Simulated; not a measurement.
A run of the program is set up as follows.

Contents of input.yaml:

```yaml
crystal:
  lattice:
    - [4.375635, 0.0, 0.0]
    - [0.0, 4.375635, 0.0]
    - [0.0, 0.0, 4.375635]
  atoms:
    - { symbol: Lu, position: [0.5, 0.5, 0.5] }
    - { symbol: K, position: [0.0, 0.0, 0.0] }
    - { symbol: O, position: [0.0, 0.5, 0.5] }
    - { symbol: O, position: [0.5, 0.0, 0.5] }
    - { symbol: O, position: [0.5, 0.5, 0.0] }
hamiltonian:
  xc: r2scan
  pseudopotentials: { kind: paw }
kpoints:
  mp_grid: { grid: [6, 6, 6] }
  band_path:
    path:
      - [[0.0, 0.0, 0.0], [0.0, 0.5, 0.0], [0.5, 0.5, 0.0], [0.0, 0.0, 0.0], [0.5, 0.5, 0.5], [0.0, 0.5, 0.0]]
      - [[0.5, 0.5, 0.0], [0.5, 0.5, 0.5]]
    npoints: 14
scf:
  occupations: { method: fermi_dirac, width: 0.05 }
  n_extra_bands: 12
output:
  forces: true
  stress: true
  eigenvalues: true
  fatbands: true
```

Potentials or basis: built-in PAW.

Launch:

```console
$ dft run input.yaml --threads 2 --pin off --max-ram 5632MiB --backend cpu --events-out ev --progress --plain --runs-dir out
```

**Question.** What does it give for the pressure?

**Answer.** -5.6 GPa.

**Question.** Estimate the band gap on the k mesh.

**Answer.** None (metal or under the smearing width).

Levels at the corners of the path, in eV from the Fermi level:
| point | band 23 | band 24 | band 25 | band 26 | band 27 | band 28 |
| --- | --- | --- | --- | --- | --- | --- |
| Γ | -0.27 | -0.27 | 0.31 | 0.31 | 0.31 | 6.24 |
| X | -0.98 | -0.96 | -0.49 | 0.17 | 0.17 | 7.14 |
| M | -1.15 | -0.58 | -0.58 | -0.23 | 0.21 | 8.48 |
| Γ | -0.27 | -0.27 | 0.31 | 0.31 | 0.31 | 6.24 |
| R | -1.92 | -1.92 | 0.23 | 0.23 | 0.23 | 9.56 |
| X | -0.98 | -0.96 | -0.49 | 0.17 | 0.17 | 7.14 |
| M | -1.15 | -0.58 | -0.58 | -0.23 | 0.21 | 8.48 |
| R | -1.92 | -1.92 | 0.23 | 0.23 | 0.23 | 9.56 |

Caveat: spin-orbit coupling is left out, which moves the levels of the heavy elements; the PAW data sets come from PBE, with cores solved anew for the run's functional, which leaves a small shift of forces and pressure.

Cost: the r2SCAN band structure behind this (5 atoms in its input) needed 14 s of wall time on 2 threads of Arm Neoverse V2, with a peak memory of 0.53 GiB. The host was shared, so the time is rough. The program was a development build.
